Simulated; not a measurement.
# H₉InOSi₂: one molecule under many settings

How do the results and run time of H₉InOSi₂ respond when the settings are drawn wide?

Program: an electronic-structure code, Gaussian basis. Level of theory: the settings change from run to run. These are calculated values, not measurements.

### Step 1. The relaxed structure

The structure was relaxed beforehand with PBE0-D4 in a triple-zeta def2 set. In takes a core potential in def2 sets; no spin-orbit term is included.

SMILES `[SiH3][O+]([SiH3])[InH3-]`, 13 atoms, charge 0, spin multiplicity 1.

Atoms are counted from 1 here; the program's logs count them from 0.

Bond lengths: Si1–O2 1.669 Å, Si1–H5 1.481 Å, Si1–H6 1.485 Å, Si1–H7 1.479 Å, O2–Si3 1.670 Å, O2–In4 2.486 Å, Si3–H8 1.480 Å, Si3–H9 1.485 Å, Si3–H10 1.479 Å, In4–H11 1.732 Å, In4–H12 1.732 Å, In4–H13 1.726 Å. Angles: O2–Si1–H5 109.4°, O2–Si1–H6 107.8°, O2–Si1–H7 107.4°, H5–Si1–H6 110.1°, H5–Si1–H7 111.1°, H6–Si1–H7 110.9°, Si1–O2–Si3 132.7°, Si1–O2–In4 113.3°, Si3–O2–In4 113.3°, O2–Si3–H8 109.4°, O2–Si3–H9 107.6°, O2–Si3–H10 107.7°, H8–Si3–H9 110.1°, H8–Si3–H10 111.2°, H9–Si3–H10 110.9°, O2–In4–H11 91.3°, O2–In4–H12 90.8°, O2–In4–H13 97.3° and more.

Coordinates:

```xyz
13
H9InOSi2
Si   -0.52335    1.42663   -0.96315
O     0.05081    0.27786    0.10306
Si    0.30311    0.28972    1.75346
In    0.27244   -1.98158   -0.90979
H    -1.98889    1.27370   -1.10973
H    -0.20411    2.76435   -0.40412
H     0.16551    1.21524   -2.25425
H    -0.86625   -0.31106    2.43386
H     0.46522    1.70521    2.17204
H     1.53365   -0.48387    2.02443
H    -1.02746   -1.66131   -2.00811
H    -0.06794   -2.72526    0.61692
H     1.90765   -1.82444   -1.43982
```

### Step 2. HSE06/STO-3G

Set apart from the defaults: a point charge of -1.00 e beside it, D3(BJ) with three-body dispersion, relativity set to none, the search for lower states set to off.

in.yaml reads:

```yaml
crystal:
  periodic: [false, false, false]
  atoms:
    - {symbol: Si, position_ang: [-0.523353, 1.426629, -0.963151]}
    - {symbol: O, position_ang: [0.050810, 0.277864, 0.103058]}
    - {symbol: Si, position_ang: [0.303114, 0.289720, 1.753459]}
    - {symbol: In, position_ang: [0.272439, -1.981576, -0.909791]}
    - {symbol: H, position_ang: [-1.988889, 1.273698, -1.109729]}
    - {symbol: H, position_ang: [-0.204112, 2.764349, -0.404115]}
    - {symbol: H, position_ang: [0.165515, 1.215243, -2.254250]}
    - {symbol: H, position_ang: [-0.866249, -0.311064, 2.433857]}
    - {symbol: H, position_ang: [0.465225, 1.705215, 2.172042]}
    - {symbol: H, position_ang: [1.533653, -0.483866, 2.024430]}
    - {symbol: H, position_ang: [-1.027461, -1.661311, -2.008106]}
    - {symbol: H, position_ang: [-0.067944, -2.725264, 0.616918]}
    - {symbol: H, position_ang: [1.907652, -1.824435, -1.439820]}
basis:
  gaussian: {orbitals: STO-3G, point_charges: [{charge: -1.00, position_ang: [6.796, -0.801, 0.645]}]}
hamiltonian: {xc: {name: HSE06}, dispersion: d3bjatm, pseudopotentials: {relativity: none}}
scf: {lower_state_search: off}
output: {forces: true}
```

Started as:

```
> dft run in.yaml --threads 4 --pin off --events-out ev --progress --plain --max-ram 10444MiB
```

What it wrote:

```text
Functional definition: HSE06
  name "HSE06"
  cite "Heyd, Scuseria & Ernzerhof, J. Chem. Phys. 118, 8207 (2003) doi:10.1063/1.1564060"
  cite "Krukau, Vydrov, Izmaylov & Scuseria, J. Chem. Phys. 125, 224106 (2006) doi:10.1063/1.2404663"
  cite "Heyd & Scuseria, J. Chem. Phys. 120, 7274 (2004) doi:10.1063/1.1668634"
  cite "Ernzerhof & Perdew, J. Chem. Phys. 109, 3313 (1998) doi:10.1063/1.476928"
  cite "Perdew, Burke & Ernzerhof, Phys. Rev. Lett. 77, 3865 (1996) doi:10.1103/PhysRevLett.77.3865"
  parent pbe
  parameter a = 0.25
  parameter omega = 0.11/bohr
  # The whole range is PBE's own exchange, as in plane waves. The composition of these papers is wPBEh.
  exchange = pbe_x - a*pbe_x_sr(omega) + a*exact_x_sr(omega)
  correlation = pbe_c
these checks for a lower state are left out or cut short: stability, starts, cluster_reference, orbital_swaps, neighbouring_geometries, increment
760 factors; integrals over basis functions are off by at most 4.7e-5 eV
92 factors; integrals over basis functions are off by at most 2.3e-7 eV
mean field evaluation 1: about -172412.9394 eV, gradient 2.6e1 eV
mean field evaluation 2: about -172414.0435 eV, gradient 2.0e1 eV
mean field evaluation 4: about -172415.3263 eV, gradient 3.3e-1 eV
mean field evaluation 8: about -172415.2541 eV, gradient 1.1e-2 eV
mean field -172415.25408193 eV, -6336.1437202543 hartree, gradient 8.5e-6 eV, S^2 0.000000; 0 other end points of the search recorded, 0 dependent functions left out
the calculation of the forces begins
reference -172415.25410776 eV, -6336.1437212036 hartree; 47, 47 occupied and 12, 12 virtual orbitals, 760 factors
Total energy: -172415.50841986 eV, -6336.1530670009 hartree
Atom 0 at    -0.523353     1.426629    -0.963151 Å, force    -0.202027     1.017101    -0.511643 eV/Å
Atom 1 at     0.050810     0.277864     0.103058 Å, force     0.334466    -2.481871    -1.298249 eV/Å
Atom 2 at     0.303114     0.289720     1.753459 Å, force     0.425053     0.323405     1.318660 eV/Å
Atom 3 at     0.272439    -1.981576    -0.909791 Å, force    -0.078657     1.449361     0.707424 eV/Å
Atom 4 at    -1.988889     1.273698    -1.109729 Å, force     0.770830     0.146211     0.038599 eV/Å
Atom 5 at    -0.204112     2.764349    -0.404115 Å, force    -0.287962    -0.728894    -0.388160 eV/Å
Atom 6 at     0.165515     1.215243    -2.254250 Å, force    -0.462512     0.175163     0.711965 eV/Å
Atom 7 at    -0.866249    -0.311064     2.433857 Å, force     0.606691     0.367765    -0.341016 eV/Å
Atom 8 at     0.465225     1.705215     2.172042 Å, force    -0.173620    -0.849500    -0.173037 eV/Å
Atom 9 at     1.533653    -0.483866     2.024430 Å, force    -0.739373     0.435233    -0.100810 eV/Å
Atom 10 at    -1.027461    -1.661311    -2.008106 Å, force     1.492896    -0.454493     1.285815 eV/Å
Atom 11 at    -0.067944    -2.725264     0.616918 Å, force     0.326965     0.794083    -1.858566 eV/Å
Atom 12 at     1.907652    -1.824435    -1.439820 Å, force    -2.018054    -0.227893     0.583799 eV/Å
Dipole moment:     0.005234     0.699110     0.341503 e Å
Checks for a lower state left out: stability, starts, cluster_reference, orbital_swaps, neighbouring_geometries, increment
```

It took 0.9 s on 4 threads of AMD EPYC 7R13, shared host.

Largest force 2.821 eV/Å, dipole 3.74 D.

### Step 3. wB97X-V/def2-mTZVP

This run has a grid of angular degree 11, finite nuclei.

in.yaml: that of step 2 with these lines changed.

```diff
@@ -17,5 +17,4 @@
 basis:
-  gaussian: {orbitals: STO-3G, point_charges: [{charge: -1.00, position_ang: [6.796, -0.801, 0.645]}]}
-hamiltonian: {xc: {name: HSE06}, dispersion: d3bjatm, pseudopotentials: {relativity: none}}
-scf: {lower_state_search: off}
+  gaussian: {orbitals: def2-mTZVP, final_grid: {core_spheres: 5, valence_spheres: 4, degree: 11}, nuclear_model: gaussian}
+hamiltonian: {xc: {name: wB97X-V}}
 output: {forces: true}
```

Same command.

What it wrote:

```text
Functional definition: wB97X-V
  name "wB97X-V"
  cite "Mardirossian & Head-Gordon, Phys. Chem. Chem. Phys. 16, 9904 (2014) doi:10.1039/C3CP54374A"
  cite "Becke, J. Chem. Phys. 107, 8554 (1997) doi:10.1063/1.475007"
  cite "Vydrov & Van Voorhis, J. Chem. Phys. 133, 244103 (2010) doi:10.1063/1.3521275"
  parameter omega = 0.3/bohr
  parameter cx = 0.167
  parameter cx1 = 0.603
  parameter cx2 = 1.194
  parameter css0 = 0.556
  parameter css1 = -0.257
  parameter cos0 = 1.219
  parameter cos1 = -1.850
  parameter b = 6.0
  parameter c = 0.01
  exchange = spin_sum(e_x_unif_sr(omega)*poly(b97_u_x, 1 - cx, cx1, cx2)) + cx*exact_x_sr(omega) + exact_x_lr(omega)
  correlation = spin_sum(e_c_pw_same_spin*poly(b97_u_same, css0, css1))
      + integral(e_c_pw_opposite_spin*poly(b97_u_opposite, cos0, cos1)) + vv10(b, c)
1340 factors; integrals over basis functions are off by at most 8.5e-4 eV
461 factors; integrals over basis functions are off by at most 5.0e-6 eV
mean field evaluation 1: about -23117.0608 eV, gradient 4.7e1 eV
mean field evaluation 2: about -23115.8336 eV, gradient 5.6e1 eV
mean field evaluation 4: about -23120.7631 eV, gradient 1.3e0 eV
mean field evaluation 8: about -23120.8367 eV, gradient 5.0e-2 eV
mean field evaluation 16: about -23120.8367 eV, gradient 2.8e-5 eV
mean field -23120.83670562 eV, -849.6750770657 hartree, gradient 2.8e-5 eV, S^2 0.000000; 0 other end points of the search recorded, 0 dependent functions left out
the calculation of the forces begins
reference -23120.83670186 eV, -849.6750769275 hartree; 33, 33 occupied and 98, 98 virtual orbitals, 1340 factors
Total energy: -23120.83670186 eV, -849.6750769275 hartree
Atom 0 at    -0.523353     1.426629    -0.963151 Å, force    -0.185215     0.234886    -0.208968 eV/Å
Atom 1 at     0.050810     0.277864     0.103058 Å, force     0.132976    -0.184168    -0.119532 eV/Å
Atom 2 at     0.303114     0.289720     1.753459 Å, force     0.018567    -0.006501     0.352925 eV/Å
Atom 3 at     0.272439    -1.981576    -0.909791 Å, force    -0.008400    -0.007276     0.031675 eV/Å
Atom 4 at    -1.988889     1.273698    -1.109729 Å, force     0.045474     0.020678    -0.004368 eV/Å
Atom 5 at    -0.204112     2.764349    -0.404115 Å, force    -0.013058    -0.037440    -0.029987 eV/Å
Atom 6 at     0.165515     1.215243    -2.254250 Å, force    -0.015836    -0.000766     0.034360 eV/Å
Atom 7 at    -0.866249    -0.311064     2.433857 Å, force     0.039204     0.033227    -0.002244 eV/Å
Atom 8 at     0.465225     1.705215     2.172042 Å, force     0.008107    -0.038300     0.002605 eV/Å
Atom 9 at     1.533653    -0.483866     2.024430 Å, force    -0.037162     0.005833    -0.012658 eV/Å
Atom 10 at    -1.027461    -1.661311    -2.008106 Å, force     0.015874    -0.006562    -0.017613 eV/Å
Atom 11 at    -0.067944    -2.725264     0.616918 Å, force    -0.011535    -0.014494    -0.007336 eV/Å
Atom 12 at     1.907652    -1.824435    -1.439820 Å, force     0.011006     0.000883    -0.018859 eV/Å
Dipole moment:    -0.063055     0.455816     0.207686 e Å
```

Wall time 3.6 s (4 threads of AMD EPYC 7R13, shared host).

Largest force 0.365 eV/Å, dipole 2.42 D.

### Step 4. PBE0-DH/def2-TZVP

Options: charge -1, multiplicity 2, high accuracy.

in.yaml: that of step 3 with these lines changed.

```diff
@@ -17,4 +17,6 @@
 basis:
-  gaussian: {orbitals: def2-mTZVP, final_grid: {core_spheres: 5, valence_spheres: 4, degree: 11}, nuclear_model: gaussian}
-hamiltonian: {xc: {name: wB97X-V}}
-output: {forces: true}
+  gaussian: {orbitals: def2-TZVP}
+total_charge: -1
+magnetization: {spin_polarized: true, initial_magnetization: 1}
+hamiltonian: {xc: {name: PBE0-DH}}
+accuracy: high
```

The command is unchanged.

What it wrote:

```text
Functional definition: PBE0-DH
  name "PBE0-DH"
  cite "Brémond & Adamo, J. Chem. Phys. 135, 024106 (2011) doi:10.1063/1.3604569"
  cite "Perdew, Burke & Ernzerhof, Phys. Rev. Lett. 77, 3865 (1996) doi:10.1103/PhysRevLett.77.3865"
  parameter a = 1/2
  parameter c = 1/8
  exchange = (1 - a)*pbe_x + a*exact_x
  correlation = (1 - c)*pbe_c + c*(mp2_os + mp2_ss)
4188 factors; integrals over basis functions are off by at most 4.5e-9 eV
mean field evaluation 1: about -23108.1431 eV, gradient 1.6e1 eV
mean field evaluation 2: about -23108.2338 eV, gradient 1.6e1 eV
mean field evaluation 4: about -23109.3156 eV, gradient 3.4e0 eV
mean field evaluation 8: about -23109.3666 eV, gradient 1.1e-1 eV
mean field evaluation 16: about -23109.3673 eV, gradient 1.2e-3 eV
mean field evaluation 32: about -23108.6196 eV, gradient 3.9e0 eV
mean field -23109.36733023 eV, -849.2535852941 hartree, gradient 9.6e-8 eV, S^2 0.754280; 2 other end points of the search recorded, 0 dependent functions left out
15 core orbitals not correlated: weight in the atoms' cores, before any rotation towards them, 1.000 or more for the frozen orbitals, at most 0.000 for the correlated occupied ones
reference -23109.36733315 eV, -849.2535854014 hartree; 19, 18 occupied and 175, 176 virtual orbitals, 4188 factors
second order -27.29830457 eV of doubles, -0.00000000 eV of singles
Total energy: -23112.77962122 eV, -849.3789846751 hartree
```

Wall time 26 s (4 threads of AMD EPYC 7R13, shared host); peak memory 1.8 GiB.

⟨S²⟩ 0.754.

### Step 5. B3LYP5/def2-SVP

Options: a point charge of -1.00 e beside it, high accuracy.

in.yaml: that of step 4 with these lines changed.

```diff
@@ -17,6 +17,5 @@
 basis:
-  gaussian: {orbitals: def2-TZVP}
-total_charge: -1
-magnetization: {spin_polarized: true, initial_magnetization: 1}
-hamiltonian: {xc: {name: PBE0-DH}}
+  gaussian: {orbitals: def2-SVP, point_charges: [{charge: -1.00, position_ang: [5.471, 0.130, 0.464]}]}
+hamiltonian: {xc: {name: B3LYP5}}
 accuracy: high
+output: {forces: true}
```

The command is unchanged.

What it wrote:

```text
Functional definition: B3LYP5
  name "B3LYP5"
  cite "Stephens, Devlin, Chabalowski & Frisch, J. Phys. Chem. 98, 11623 (1994) doi:10.1021/j100096a001"
  cite "Becke, Phys. Rev. A 38, 3098 (1988) doi:10.1103/PhysRevA.38.3098"
  cite "Lee, Yang & Parr, Phys. Rev. B 37, 785 (1988) doi:10.1103/PhysRevB.37.785"
  cite "Vosko, Wilk & Nusair, Can. J. Phys. 58, 1200 (1980) doi:10.1139/p80-159"
  parameter a0 = 0.2
  parameter ax = 0.72
  parameter ac = 0.81
  exchange = (1 - a0 - ax)*slater_x + ax*b88_x + a0*exact_x
  correlation = (1 - ac)*vwn5_c + ac*lyp_c
2913 factors; integrals over basis functions are off by at most 7.7e-9 eV
mean field evaluation 1: about -23109.1041 eV, gradient 4.7e1 eV
mean field evaluation 2: about -23100.2274 eV, gradient 8.4e1 eV
mean field evaluation 4: about -23113.1081 eV, gradient 1.8e0 eV
mean field evaluation 8: about -23113.2548 eV, gradient 2.0e-1 eV
mean field evaluation 16: about -23113.2549 eV, gradient 3.7e-6 eV
mean field -23113.25490952 eV, -849.3964511981 hartree, gradient 3.5e-8 eV, S^2 0.000000; 0 other end points of the search recorded, 0 dependent functions left out
the calculation of the forces begins
reference -23113.25496050 eV, -849.3964530716 hartree; 33, 33 occupied and 88, 88 virtual orbitals, 2913 factors
Total energy: -23113.25496050 eV, -849.3964530716 hartree
Atom 0 at    -0.523353     1.426629    -0.963151 Å, force     0.079438     0.345233    -0.417879 eV/Å
Atom 1 at     0.050810     0.277864     0.103058 Å, force    -0.146642    -0.404552    -0.443605 eV/Å
Atom 2 at     0.303114     0.289720     1.753459 Å, force     0.688462    -0.112420     0.847256 eV/Å
Atom 3 at     0.272439    -1.981576    -0.909791 Å, force     0.401460     0.035633     0.008343 eV/Å
Atom 4 at    -1.988889     1.273698    -1.109729 Å, force    -0.189761     0.039947    -0.038852 eV/Å
Atom 5 at    -0.204112     2.764349    -0.404115 Å, force    -0.045483     0.137555     0.007617 eV/Å
Atom 6 at     0.165515     1.215243    -2.254250 Å, force    -0.027341     0.050304    -0.122573 eV/Å
Atom 7 at    -0.866249    -0.311064     2.433857 Å, force    -0.205346    -0.013467     0.089745 eV/Å
Atom 8 at     0.465225     1.705215     2.172042 Å, force    -0.086379     0.120921     0.057423 eV/Å
Atom 9 at     1.533653    -0.483866     2.024430 Å, force    -0.010704    -0.025179     0.072477 eV/Å
Atom 10 at    -1.027461    -1.661311    -2.008106 Å, force    -0.272583    -0.000633    -0.160556 eV/Å
Atom 11 at    -0.067944    -2.725264     0.616918 Å, force    -0.141876    -0.149432     0.148480 eV/Å
Atom 12 at     1.907652    -1.824435    -1.439820 Å, force     0.007417    -0.065249    -0.082439 eV/Å
Dipole moment:     0.259556     0.491179     0.243457 e Å
```

Wall time 10 s (4 threads of AMD EPYC 7R13, shared host); peak memory 0.66 GiB.

Largest force 1.097 eV/Å, dipole 2.91 D.

### Step 6. PBE0-DH/def2-SVP

Set apart from the defaults: charge -1, multiplicity 2.

in.yaml: that of step 5 with these lines changed.

```diff
@@ -17,5 +17,5 @@
 basis:
-  gaussian: {orbitals: def2-SVP, point_charges: [{charge: -1.00, position_ang: [5.471, 0.130, 0.464]}]}
-hamiltonian: {xc: {name: B3LYP5}}
-accuracy: high
-output: {forces: true}
+  gaussian: {orbitals: def2-SVP}
+total_charge: -1
+magnetization: {spin_polarized: true, initial_magnetization: 1}
+hamiltonian: {xc: {name: PBE0-DH}}
```

Launched as before.

What it wrote:

```text
Functional definition: PBE0-DH
  name "PBE0-DH"
  cite "Brémond & Adamo, J. Chem. Phys. 135, 024106 (2011) doi:10.1063/1.3604569"
  cite "Perdew, Burke & Ernzerhof, Phys. Rev. Lett. 77, 3865 (1996) doi:10.1103/PhysRevLett.77.3865"
  parameter a = 1/2
  parameter c = 1/8
  exchange = (1 - a)*pbe_x + a*exact_x
  correlation = (1 - c)*pbe_c + c*(mp2_os + mp2_ss)
1257 factors; integrals over basis functions are off by at most 1.1e-3 eV
mean field evaluation 1: about -23099.4278 eV, gradient 1.3e1 eV
mean field evaluation 2: about -23099.4336 eV, gradient 1.3e1 eV
mean field evaluation 4: about -23100.5843 eV, gradient 1.8e0 eV
mean field evaluation 8: about -23100.6019 eV, gradient 1.1e-1 eV
mean field evaluation 16: about -23100.6021 eV, gradient 1.3e-4 eV
mean field -23100.60209450 eV, -848.9314688224 hartree, gradient 5.9e-6 eV, S^2 0.754834; 0 other end points of the search recorded, 0 dependent functions left out
15 core orbitals not correlated: weight in the atoms' cores, before any rotation towards them, 1.000 or more for the frozen orbitals, at most 0.000 for the correlated occupied ones
reference -23100.60212273 eV, -848.9314698598 hartree; 19, 18 occupied and 87, 88 virtual orbitals, 1257 factors
second order -18.02525105 eV of doubles, -0.00000000 eV of singles
Total energy: -23102.85527911 eV, -849.0142718296 hartree
```

Run time: 5.5 s. Hardware: 4 threads of AMD EPYC 7R13, shared host.

⟨S²⟩ 0.755.

### Step 7. r2SCAN50/def2-TZVPD

Set apart from the defaults: atoms shaken by 0.15 Å, D4 dispersion.

in.yaml reads:

```yaml
crystal:
  periodic: [false, false, false]
  atoms:
    - {symbol: Si, position_ang: [-0.264841, 1.574557, -1.296765]}
    - {symbol: O, position_ang: [-0.043670, 0.544880, 0.166837]}
    - {symbol: Si, position_ang: [0.376886, 0.153632, 1.778072]}
    - {symbol: In, position_ang: [0.299751, -1.987006, -1.071057]}
    - {symbol: H, position_ang: [-2.139442, 1.363659, -1.112842]}
    - {symbol: H, position_ang: [-0.227290, 2.680272, -0.160524]}
    - {symbol: H, position_ang: [0.270695, 1.295337, -2.178244]}
    - {symbol: H, position_ang: [-0.624031, -0.261061, 2.637078]}
    - {symbol: H, position_ang: [0.493794, 1.699372, 2.132812]}
    - {symbol: H, position_ang: [1.667834, -0.448205, 2.131242]}
    - {symbol: H, position_ang: [-1.251969, -1.661847, -1.957423]}
    - {symbol: H, position_ang: [-0.225697, -2.748139, 0.518244]}
    - {symbol: H, position_ang: [1.858704, -1.905337, -1.525711]}
basis:
  gaussian: {orbitals: def2-TZVPD}
hamiltonian: {xc: {name: r2SCAN50}, dispersion: d4}
output: {forces: true}
```

The command is unchanged.

What it wrote:

```text
Functional definition: r2SCAN50
  name "r2SCAN50"
  cite "Bursch, Neugebauer, Ehlert & Grimme, J. Chem. Phys. 156, 134105 (2022) doi:10.1063/5.0086040"
  cite "Furness, Kaplan, Ning, Perdew & Sun, J. Phys. Chem. Lett. 11, 8208 (2020) doi:10.1021/acs.jpclett.0c02405"
  cite "Furness, Kaplan, Ning, Perdew & Sun, J. Phys. Chem. Lett. 11, 9248 (2020) doi:10.1021/acs.jpclett.0c03077"
  parent r2scan
  parameter a = 0.5
  parameter k0 = 0.174
  parameter k1 = 0.065
  parameter a1 = 4.9479
  exchange = (1 - a)*r2scan_x(k0 = k0, k1 = k1, a1 = a1) + a*exact_x
  correlation = r2scan_c
1848 factors; their error is unknown
mean field evaluation 1: about -23111.1313 eV, gradient 4.7e1 eV
mean field evaluation 2: about -23105.9356 eV, gradient 7.1e1 eV
mean field evaluation 4: about -23115.1046 eV, gradient 1.3e0 eV
mean field evaluation 8: about -23115.2278 eV, gradient 3.3e-1 eV
mean field evaluation 16: about -23115.2279 eV, gradient 2.2e-5 eV
mean field -23115.22791749 eV, -849.4689579034 hartree, gradient 2.3e-5 eV, S^2 0.000000; 0 other end points of the search recorded, 0 dependent functions left out
the calculation of the forces begins
reference -23115.22793126 eV, -849.4689584097 hartree; 33, 33 occupied and 230, 230 virtual orbitals, 1848 factors
Total energy: -23115.34953604 eV, -849.4734273029 hartree
Atom 0 at    -0.264841     1.574557    -1.296765 Å, force   -14.721877     4.208988    23.576240 eV/Å
Atom 1 at    -0.043670     0.544880     0.166837 Å, force     1.143861    -2.312963    -1.282093 eV/Å
Atom 2 at     0.376886     0.153632     1.778072 Å, force     0.793568     5.137575    -2.448958 eV/Å
Atom 3 at     0.299751    -1.987006    -1.071057 Å, force    -2.779066    -0.119127     1.218907 eV/Å
Atom 4 at    -2.139442     1.363659    -1.112842 Å, force     3.267707     0.413376    -1.363492 eV/Å
Atom 5 at    -0.227290     2.680272    -0.160524 Å, force     0.663354     0.171344    -2.478335 eV/Å
Atom 6 at     0.270695     1.295337    -2.178244 Å, force    10.334064    -4.990665   -16.637916 eV/Å
Atom 7 at    -0.624031    -0.261061     2.637078 Å, force    -1.614578    -1.192937     0.687545 eV/Å
Atom 8 at     0.493794     1.699372     2.132812 Å, force     0.237329    -1.494504     0.290389 eV/Å
Atom 9 at     1.667834    -0.448205     2.131242 Å, force    -0.020913    -0.407764    -0.590454 eV/Å
Atom 10 at    -1.251969    -1.661847    -1.957423 Å, force     1.125950    -0.075013     0.241972 eV/Å
Atom 11 at    -0.225697    -2.748139     0.518244 Å, force     0.537470     0.498156    -0.823632 eV/Å
Atom 12 at     1.858704    -1.905337    -1.525711 Å, force     1.033131     0.163536    -0.390173 eV/Å
Dipole moment:     0.363148     0.176292    -0.440808 e Å
```

Wall time 9 s (4 threads of AMD EPYC 7R13, shared host); peak memory 1.1 GiB.

Largest force 28.112 eV/Å, dipole 2.87 D.

(Continued in part 2 of 2.)
